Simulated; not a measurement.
# RbScS2: stress in a strained cell

RbScS2 is deformed so: equal xx and yy strain of -2 %. What stress and forces result, by LAPW, PAW and all-electron datasets made for the crystal?

Method: DFT PBEsol, scalar-relativistic.

### Step 1. The system as given

It takes space group R-3m (No. 166, trigonal). Conventional cell: a = 3.830 Å, b = 3.830 Å, c = 22.656 Å, α = 90.00°, β = 90.00°, γ = 120.00°. Rb (site symmetry -3m) is surrounded by 6 S at 3.25 Å. Sc (site symmetry -3m) has 6 S at 2.61 Å in its first shell of neighbours. S (site symmetry 3m) has 3 Sc at 2.61 Å and 3 Rb at 3.25 Å in its first shell of neighbours.

Structure file:

```xyz
4
Lattice="1.9149 1.1056 7.5520 -1.9149 1.1056 7.5520 0.0000 -2.2112 7.5520" Properties=species:S:1:pos:R:3 pbc="T T T"
Rb    0.0000    0.0000    0.0000
Sc    0.0000    0.0000   11.3280
S     0.0000    0.0000    5.1681
S     0.0000    0.0000   17.4879
```

Atoms are numbered in the order of the input: Rb1, Sc2, S3, S4.

### Step 2. After the deformation

Space group R-3m before, R-3m after.

### Step 3. Full-potential LAPW

Contents of input.yaml:

```yaml
crystal:
  lattice:
    - [1.8766508528, 1.083484875, 7.552]
    - [-1.8766508528, 1.083484875, 7.552]
    - [0.0, -2.16696975, 7.552]
  atoms:
    - { symbol: Rb, position: [0.0, 0.0, 0.0] }
    - { symbol: Sc, position: [0.5, 0.5, 0.5] }
    - { symbol: S, position: [0.22811, 0.22811, 0.22811] }
    - { symbol: S, position: [0.77189, 0.77189, 0.77189] }
kpoints:
  mp_grid: { grid: [9, 9, 9] }
  band_path:
    path:
      - [0.0, 0.0, 0.0]
      - [0.5, 0.5, 0.5]
      - [0.8196109204, 0.1803890796, 0.5]
      - [0.5, -0.1803890796, 0.1803890796]
      - [0.5, 0.0, 0.0]
      - [0.0, 0.0, 0.0]
      - [0.3401945398, -0.3401945398, 0.0]
      - [0.6598054602, 0.0, 0.3401945398]
      - [0.5, 0.0, 0.5]
    npoints: 5
scf:
  occupations: { method: fermi_dirac, width: 0.01 }
hamiltonian:
  xc: pbesol
  pseudopotentials: { kind: all_electron, lapw: { basis_error: 0.0005 } }
output:
  forces: true
  stress: true
  eigenvalues: true
```

Started as:

```
$ dft run input.yaml --threads 1 --pin off --max-ram 4096MiB --backend cpu --events-out ev --progress --plain --runs-dir out
```

Log, shortened:

```text
LAPW: plane waves up to 7.888 Å⁻¹, error target 5.0e-4 eV per atom; small_component_spin mean_spin; S in spheres of 1.165 Å, 14 of its electrons in bands, Dirac shells []; Sc in spheres of 1.410 Å, 11 of its electrons in bands, Dirac shells []; Rb in spheres of 1.410 Å, 27 of its [...]
Pseudopotentials: kind: all_electron
Pseudopotential: Rb, LAPW, valence charge 27, Koelling and Harmon's equation, gaussian nucleus
Pseudopotential: Sc, LAPW, valence charge 11, Koelling and Harmon's equation, gaussian nucleus
Pseudopotential: S, LAPW, valence charge 14, Koelling and Harmon's equation, gaussian nucleus
Functional definition: PBEsol
[...]
Crystal: 4 atoms, lattice volume = 92.134 Å³
Basis set: ecut = 237.03713561037821 eV, 769 PW (Γ), FFT grids on a1−a3, a2−a3, a3, exchange–correlation at level 2
Bands: 40, of which v1, the nominal top of the filled ones, is band 33 counted from 1 (32 counted from 0)
Symmetry: 12 space group operations
Space group: R-3m (ITA 166), of the structure as read, at distance tolerance 4.5e-5 Å
k-points: 85 of 729
[...]
SCF iter   1: F=—  HF=-123542.565360 eV  |F-HF|=—  |Δ(HF+E_count)|=         —  Δρ=3.73e-2  dr2=2.64e0  ethr=4.00e-3  ⟨swp⟩=2.0  Hψ=22094  notcnv=0
[...]
the basis was enlarged: its passes take 4.3 MiB over the memory plan, 1 of 1 planned eigensolver slots
[...]
SCF iter  10: F=-123541.519139 eV  HF=-123541.519139 eV  |F-HF|=1.18e-8  |Δ(HF+E_count)|=   5.59e-8  Δρ=2.94e-6  dr2=1.60e-8  ethr=2.34e-10  ⟨swp⟩=3.0  Hψ=10468  notcnv=0
[...]
NSCF: frozen V_eff on 41 k-points
SCF converged after 10 iterations
Free energy (F): -123541.519139 eV
[...]
E sigma→0 (E₀):  -123541.519139 eV
Fermi energy:    8.726741 eV
[...]
--- Forces (eV/Å), atoms counted from 1 ---
  atom   1  Rb     0.00000000     0.00000000    -0.00000000
  atom   2  Sc    -0.00000000     0.00000000     0.00000000
  atom   3  S      0.00000000    -0.00000000     0.11992266
  atom   4  S      0.00000000     0.00000000    -0.11992266
[...]
--- Stress (GPa, compression-positive) ---
        1.760376       0.000000       0.000000
        0.000000       1.760376       0.000000
        0.000000       0.000000       0.160902
  P = ⅓ Tr σ = 1.2272 GPa (12.272 kbar)
--- Band table (eV; the first three rows and the last of 85) ---
[...]
```

Run time: 81 s. Hardware: 1 thread of Arm Neoverse V2, shared host; peak memory 0.77 GiB.

Read from it: pressure 1.23 GPa; gap 1.52 eV, indirect from Γ to F; largest force 0.120 eV/Å.

### Step 4. PAW with frozen cores

Contents of input.yaml:

```yaml
crystal:
  lattice:
    - [1.8766508528, 1.083484875, 7.552]
    - [-1.8766508528, 1.083484875, 7.552]
    - [0.0, -2.16696975, 7.552]
  atoms:
    - { symbol: Rb, position: [0.0, 0.0, 0.0] }
    - { symbol: Sc, position: [0.5, 0.5, 0.5] }
    - { symbol: S, position: [0.22811, 0.22811, 0.22811] }
    - { symbol: S, position: [0.77189, 0.77189, 0.77189] }
kpoints:
  mp_grid: { grid: [9, 9, 9] }
scf:
  occupations: { method: fermi_dirac, width: 0.01 }
hamiltonian:
  xc: pbesol
  pseudopotentials: { kind: paw }
output:
  forces: true
  stress: true
  eigenvalues: true
  efg: { contact_densities: true }
```

Started as:

```
$ dft run input.yaml --threads 1 --pin off --max-ram 4096MiB --backend cpu --events-out ev --progress --plain --runs-dir out
```

Log:

```text
basis.fft_grid_basis auto: the FFT boxes are laid along the combinations [[1, 0, -1], [0, 1, -1], [0, 0, 1]] of the cell's own vectors, 3.753, 3.753 and 7.857 Å long. The dense box has 27×27×54 points. Along the cell's own vectors, as sized, it would have 54×54×54, 4.00 times as many. Of the 12 symmetry operations that the crystal satisfies within crystal.symmetry.tolerance (time reversal apart; of a slab, those that keep its plane) the dense box along the cell's own vectors carries 12, and the one as laid loses 8 of those. basis.fft_grid_basis: typed keeps the cell's own vectors: state it where this run's energies or levels are differenced outside the engine with another run's, or held beside a run that keeps those vectors.
Rb: output.efg is read without spin–orbit coupling, which moves field gradients at and beside such atoms by some per cent and up to a factor of two; PAW files take it under magnetization.noncollinear and magnetization.spin_orbit
Engine: dft
Pseudopotentials: kind: paw
Pseudopotential: Rb, paw, valence charge 9, recommended cutoff 420 eV (normal)
Pseudopotential: Sc, paw, valence charge 11, recommended cutoff 420 eV (normal)
Pseudopotential: S, paw, valence charge 6, recommended cutoff 420 eV (normal)
[... 1 set-up line as earlier in the session ...]
  exchange = pbesol_x
  correlation = pbesol_c
Crystal: 4 atoms, lattice volume = 92.134 Å³
Basis set: ecut = 420 eV, 1801 PW (Γ), FFT grids on a1−a3, a2−a3, a3, exchange–correlation on 54×54×108 points (8 copies of the dense FFT grid, shifted against one another)
Bands: 20, of which v1, the nominal top of the filled ones, is band 16 counted from 1 (15 counted from 0)
[... 2 set-up lines as earlier in the session ...]
k-points: 85 of 729
Non-local potential: Rb, projectors of the file, l = 0: 3, l = 1: 2, l = 2: 2
Non-local potential: Sc, projectors of the file, l = 0: 3, l = 1: 2, l = 2: 3, l = 3: 1
Non-local potential: S, projectors of the file, l = 0: 2, l = 1: 2, l = 2: 2
PAW form: soft (Blöchl's): semilocal exchange-correlation on the pseudo side does not see the compensation charge
PAW frozen core: Rb, regenerated for the run's functional, and the local potential with it (the file was generated under x = pbe(κ = 0.804, μ = 0.2195149727645171), c = pbe(β = 0.06672455060314922))
PAW frozen core: Sc, regenerated for the run's functional, and the local potential with it (the file was generated under x = pbe(κ = 0.804, μ = 0.2195149727645171), c = pbe(β = 0.06672455060314922))
PAW frozen core: S, regenerated for the run's functional, and the local potential with it (the file was generated under x = pbe(κ = 0.804, μ = 0.2195149727645171), c = pbe(β = 0.06672455060314922))
PAW one-centre angular grid: Rb, 110 points (default); XC on 64 Gauss nodes
PAW one-centre angular grid: Sc, 590 points (default); XC on 64 Gauss nodes
PAW one-centre angular grid: S, 110 points (default); XC on 64 Gauss nodes
Initial density: superposition of atomic densities (neutral atoms: chi_scale 0, normalization atom), corrected by the library's trained network
Initial wavefunctions: pseudopotential atomic-orbital guess
Functional: x = pbesol(κ = 0.804, μ = 0.12345679012345678), c = pbesol(β = 0.046)
SCF iter   1: F=—  HF=-7105.241780 eV  |F-HF|=—  |Δ(HF+E_count)|=         —  Δρ=4.37e-3  dr2=2.99e-2  ethr=1.77e-3  ⟨swp⟩=6.3  Hψ=9405  notcnv=0
preconditioner: auto → Resta (q_TF=auto, 2.287 Å⁻¹)  ε∞=4.9  [insulator: Δε(μ)=1.464 eV  Ē_g=9.223 eV  σ=0.010 eV  W_gap=1.00  n_scr=22 (ndim 8)  ℏωp=18.1 eV  f_vac=0.011  D(μ)=0.00/eV (n_scr^D=0)  ε∞_Penn≈4.9]
SCF iter   2: F=—  HF=-7105.234555 eV  |F-HF|=—  |Δ(HF+E_count)|=   7.22e-3  Δρ=1.82e-3  dr2=3.94e-3  ethr=9.35e-5  ⟨swp⟩=2.1  Hψ=3177  notcnv=0
SCF iter   3: F=—  HF=-7105.233778 eV  |F-HF|=—  |Δ(HF+E_count)|=   7.77e-4  Δρ=6.81e-4  dr2=5.82e-4  ethr=1.23e-5  ⟨swp⟩=2.7  Hψ=3299  notcnv=0
SCF iter   4: F=—  HF=-7105.233756 eV  |F-HF|=—  |Δ(HF+E_count)|=   2.18e-5  Δρ=2.19e-4  dr2=4.21e-5  ethr=1.82e-6  ⟨swp⟩=2.0  Hψ=2268  notcnv=0
SCF iter   5: F=—  HF=-7105.233791 eV  |F-HF|=—  |Δ(HF+E_count)|=   3.44e-5  Δρ=3.36e-5  dr2=1.39e-6  ethr=1.32e-7  ⟨swp⟩=2.2  Hψ=2590  notcnv=0
SCF iter   6: F=-7105.233793 eV  HF=-7105.233793 eV  |F-HF|=2.33e-8  |Δ(HF+E_count)|=   1.90e-6  Δρ=7.41e-6  dr2=8.04e-8  ethr=3.13e-10  ⟨swp⟩=4.9  Hψ=9319  notcnv=0
SCF 1 converged in 6 iterations: F = -7105.233793 eV  dr2 = 8.04e-8
SCF converged after 6 iterations
Free energy (F): -7105.233793 eV
Harris-Foulkes:  -7105.233793 eV  (|F-HF|=2.33e-8)
Internal energy: -7105.233793 eV  (E = F + TS)
E sigma→0 (E₀):  -7105.233793 eV
Fermi energy:    7.686390 eV
--- Per-component energies (eV) ---
  E_band       = -225.345239
  E_kinetic    = 671.816363
  E_local      = -1753.184394  (includes V_loc(G=0)·N_el)
  E_nonlocal   = 312.754313
  E_hartree    = 575.146306
  E_xc         = -428.681662
  E_vxc        = -444.662290  (∫ρ·V_xc dr)
  E_paw        = -4668.648725  (= ΣΔE_a)
  E_vpaw       = -162.367483  (= ΣTr[D̂ρ^β])
  E_aug_tail   = 0.000012  (compensation charges beyond the density's cutoff)
  E_ewald      = -1814.812600
  E_core_change = 0.376594  (= ΣΔE_core)
  E_smearing   = -0.000000  (= −TS)
  E_closure    = 0.000000  (closes the sum)
  Σ components = -7105.233793   (vs F -7105.233793, Δ=0.00e0)
--- Forces (eV/Å), atoms counted from 1 ---
  atom   1  Rb     0.00000000     0.00000000    -0.00000000
  atom   2  Sc    -0.00000000     0.00000000     0.00000000
  atom   3  S      0.00000000    -0.00000000     0.11935476
  atom   4  S      0.00000000     0.00000000    -0.11935476
  max |Σ_I F_I| component: 5.55e-17 eV/Å
--- Stress (GPa, compression-positive) ---
        1.758177       0.000000       0.000000
        0.000000       1.758177       0.000000
        0.000000       0.000000       0.160009
  P = ⅓ Tr σ = 1.2255 GPa (12.255 kbar)
--- PAW observables at the nuclei: V_zz in 10²¹ V/m², potentials from the cell's mean, atoms counted from 1 ---
  atom   1  Rb V_zz =    -9.365573   η = 0.0000   by run symmetry: allowed
            electrostatic potential = -5306.745503 V   contact ρ = 361345.649106 e/Å³
  atom   2  Sc V_zz =    +0.290134   η = 0.0000   by run symmetry: allowed
            electrostatic potential = -2367.181975 V   contact ρ = 48426.916346 e/Å³
  atom   3  S  V_zz =    -0.036022   η = 0.0000   by run symmetry: allowed
            electrostatic potential = -1634.375910 V   contact ρ = 19698.197656 e/Å³
  atom   4  S  V_zz =    -0.036022   η = 0.0000   by run symmetry: allowed
            electrostatic potential = -1634.375910 V   contact ρ = 19698.197656 e/Å³
--- Band table (eV; the first three rows and the last of 85) ---
  k-point 0: bands = ["-41.7442", "-20.4827", "-20.4140", "-20.4140", "-19.5042", "-5.2565", "-4.9372", "-3.2240", "-3.2240", "-2.8165", "3.2539", "5.0649", "5.0649", "6.4426", "6.9141", "6.9141", "9.2628", "9.3582", "9.3582", "10.4727"]
  k-point 1: bands = ["-41.7433", "-20.4801", "-20.4266", "-20.4167", "-19.4904", "-5.1846", "-4.8689", "-3.3425", "-3.2529", "-2.8623", "3.4218", "4.8332", "5.0981", "6.2368", "6.4751", "6.6925", "9.3070", "9.5494", "9.6007", "10.7484"]
  k-point 2: bands = ["-41.7409", "-20.4736", "-20.4580", "-20.4236", "-19.4552", "-4.9866", "-4.7204", "-3.5910", "-3.3247", "-2.9787", "3.7883", "4.3898", "5.1180", "5.1760", "6.2704", "6.3400", "9.1368", "10.0147", "10.0784", "10.7949"]
  k-point 84: bands = ["-41.7433", "-20.4803", "-20.4266", "-20.4167", "-19.4900", "-5.4777", "-4.3297", "-3.3068", "-3.2529", "-3.2062", "3.8824", "4.6153", "5.1223", "5.9415", "6.2827", "6.6369", "9.2976", "9.6020", "10.0476", "10.6731"]
```

Run time: 11 s. Hardware: 1 thread of Arm Neoverse V2, shared host; peak memory 0.47 GiB.

Read from it: pressure 1.23 GPa; gap on the k mesh 1.55 eV (an odd mesh misses the zone boundary); largest force 0.119 eV/Å; Vzz Rb1 -9.37 (η = 0.00), Sc2 0.29 (η = 0.00), S3 -0.04 (η = 0.00) (10²¹ V/m²).

(Continued in part 2 of 2.)
